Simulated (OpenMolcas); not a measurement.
**Ni⁴⁺ among point charges: CASSCF and CASPT2 levels and susceptibility**

Aim: the splitting of the states of Ni⁴⁺ in the field of 2 point charges, its lowest levels with spin-orbit coupling and its magnetic susceptibility.

Program: OpenMolcas 26.06. Level of theory: state-averaged CASSCF and CASPT2, spin-orbit coupling by RASSI with atomic mean-field integrals. These are calculated values, not measurements, unless marked.

### 1 Starting point

* Species: Ni⁴⁺ (nickel, Z = 28, 24 electrons)
* Basis: ANO-RCC-VDZP [5s4p2d1f], 34 functions
* Scalar Hamiltonian: DKH2, point nucleus
* Inactive shells: 1s 2s 2p 3s 3p
* Active space: 6 electrons in 5 orbitals (3d)
* Some configurations of this space: 3d6
* Orbitals: optimised for each spin and parity, averaged over all roots

The outer shells:

3d6
```
3d [↑↓][↑ ][↑ ][↑ ][↑ ]
```

The ion sits among 2 point charges of -2.5 e arranged as a linear pair (D∞h), 1.67 Å from the ion.

The work runs as a chain of OpenMolcas steps in one folder; each step below is one input file. Labels, J, g values, rates, χT and fits are worked out afterwards by a script from the matrices that RASSI stores. The input lists half of the charges; inversion (Group=XYZ) makes the rest.

### 2 GATEWAY and SEWARD: basis and integrals

a.inp reads:

```
&GATEWAY
Coord
1

Ni 0.0 0.0 0.0
Basis=ANO-RCC-VDZP
Group=XYZ
NoMove
AngMom=0.0 0.0 0.0
AMFI
XField
1 Angstrom 0
0.000000 0.000000 1.670000 -2.500000
&SEWARD
```

Run with:

```
$ OMP_NUM_THREADS=1 MOLCAS_MEM=1689 MOLCAS_PROJECT=a pymolcas a.inp > a.log
```

The log of the run:

```text
Basis set label: NI.ANO-RCC...5S4P2D1F.

      Electronic valence basis set:
      ------------------
      Associated Effective Charge  28.000000 au
      Associated Actual Charge     28.000000 au
      Nuclear Model: Point charge

      Shell  nPrim  nBasis  Cartesian Spherical Contaminant
         s      21       5        X
         p      15       4        X
         d      10       2                 X
         f       6       1                 X
                  Relativistic Douglas-Kroll-Hess integrals:
                    - DKH order of Hamiltonian: 2
                    - DKH order of Properties : 0
                  Atomic mean-field integrals
```

### 3 CASSCF: quintets of even parity, 5 roots

a.inp reads:

```
&RASSCF
FileOrb=start.orb
Symmetry=1
Spin=5
nActEl=6 0 0
Inactive=3 6
Ras2=5 0
CIRoot=5 5 1
SDav=5
CIMx=300
Iter=120 100
PrWF=0.3
OrbListing=Nothing
MaxOrb=0
>>> COPY $Project.JobIph JOB001
```

Run with:

```
$ OMP_NUM_THREADS=1 MOLCAS_MEM=1689 MOLCAS_PROJECT=a pymolcas a.inp > a.log
```

start.orb holds the contracted functions of the basis, ordered by shell, or the orbitals of the step before.

The log of the run (excerpt; [...] marks lines left out):

```text
[...]
      Number of active orbitals                  5
[...]
      Spin quantum number                      2.0
[...]
      Active orbitals                            5   0
[...]
      Number of CSFs                             5
      Number of root(s) required                 5
[...]
      Convergence after  8 iterations
[...]
      Natural orbitals and occupation numbers for root  1
      sym 1:   2.000000   1.000000   1.000000   1.000000   1.000000
      Natural orbitals and occupation numbers for root  2
      sym 1:   1.000000   1.000000   1.000000   2.000000   1.000000
      Natural orbitals and occupation numbers for root  3
      sym 1:   1.000000   1.000000   1.000000   2.000000   1.000000
::    RASSCF root number  1 Total energy:  -1521.39482190
::    RASSCF root number  2 Total energy:  -1521.39482190
::    RASSCF root number  3 Total energy:  -1521.33731456
::    RASSCF root number  4 Total energy:  -1521.33731456
::    RASSCF root number  5 Total energy:  -1521.30760881
```

### 4 Reference wave functions, triplets of even parity, 45 roots

a.inp reads:

```
&RASSCF
FileOrb=start.orb
Symmetry=1
Spin=3
nActEl=6 0 0
Inactive=3 6
Ras2=5 0
CIRoot=45 45 1
SDav=45
CIMx=300
Iter=120 100
PrWF=0.3
OrbListing=Nothing
MaxOrb=0
>>> COPY $Project.JobIph JOB002
```

Run with:

```
$ OMP_NUM_THREADS=1 MOLCAS_MEM=1689 MOLCAS_PROJECT=a pymolcas a.inp > a.log
```

The log of the run (excerpt; [...] marks lines left out):

```text
[...]
      Number of active orbitals                  5
[...]
      Spin quantum number                      1.0
[...]
      Active orbitals                            5   0
[...]
      Number of CSFs                            45
      Number of root(s) required                45
[...]
      Convergence after  7 iterations
[...]
      Natural orbitals and occupation numbers for root  1
      sym 1:   1.471490   1.471490   0.336701   1.360160   1.360160
      Natural orbitals and occupation numbers for root  2
      sym 1:   1.471490   1.471490   0.336701   1.360160   1.360160
      Natural orbitals and occupation numbers for root  3
      sym 1:   1.516125   1.516125   0.621112   1.173319   1.173319
::    RASSCF root number  1 Total energy:  -1521.25748797
::    RASSCF root number  2 Total energy:  -1521.25748797
::    RASSCF root number  3 Total energy:  -1521.25327747
[...]
::    RASSCF root number 27 Total energy:  -1521.17481990
::    RASSCF root number 28 Total energy:  -1521.17481990
::    RASSCF root number 29 Total energy:  -1521.16009392
::    RASSCF root number 30 Total energy:  -1521.16009392
```

### 5 Reference wave functions, singlets of even parity, 50 roots

a.inp reads:

```
&RASSCF
FileOrb=start.orb
Symmetry=1
Spin=1
nActEl=6 0 0
Inactive=3 6
Ras2=5 0
CIRoot=50 50 1
SDav=50
CIMx=300
Iter=120 100
PrWF=0.3
OrbListing=Nothing
MaxOrb=0
>>> COPY $Project.JobIph JOB003
```

The log of the run (excerpt; [...] marks lines left out):

```text
[...]
      Number of active orbitals                  5
[...]
      Spin quantum number                      0.0
[...]
      Active orbitals                            5   0
[...]
      Number of CSFs                            50
      Number of root(s) required                50
[...]
      Convergence after  7 iterations
[...]
      Natural orbitals and occupation numbers for root  1
      sym 1:   1.583918   1.583918   0.995637   0.840891   0.995637
      Natural orbitals and occupation numbers for root  2
      sym 1:   1.569611   1.628196   0.873402   1.085136   0.843655
      Natural orbitals and occupation numbers for root  3
      sym 1:   1.569611   1.628196   0.843655   0.873402   1.085136
::    RASSCF root number  1 Total energy:  -1521.19685091
::    RASSCF root number  2 Total energy:  -1521.19428157
::    RASSCF root number  3 Total energy:  -1521.19428157
[...]
::    RASSCF root number 27 Total energy:  -1521.10130432
::    RASSCF root number 28 Total energy:  -1521.09534840
::    RASSCF root number 29 Total energy:  -1521.07248335
::    RASSCF root number 30 Total energy:  -1521.07173872
```

(Continued in part 2 of 2.)

Time and hardware: of two timed runs behind this, the shorter took 6.7 s of wall time and the longer 25 s, on one thread of Arm Neoverse V1. The hosts were shared with other jobs.
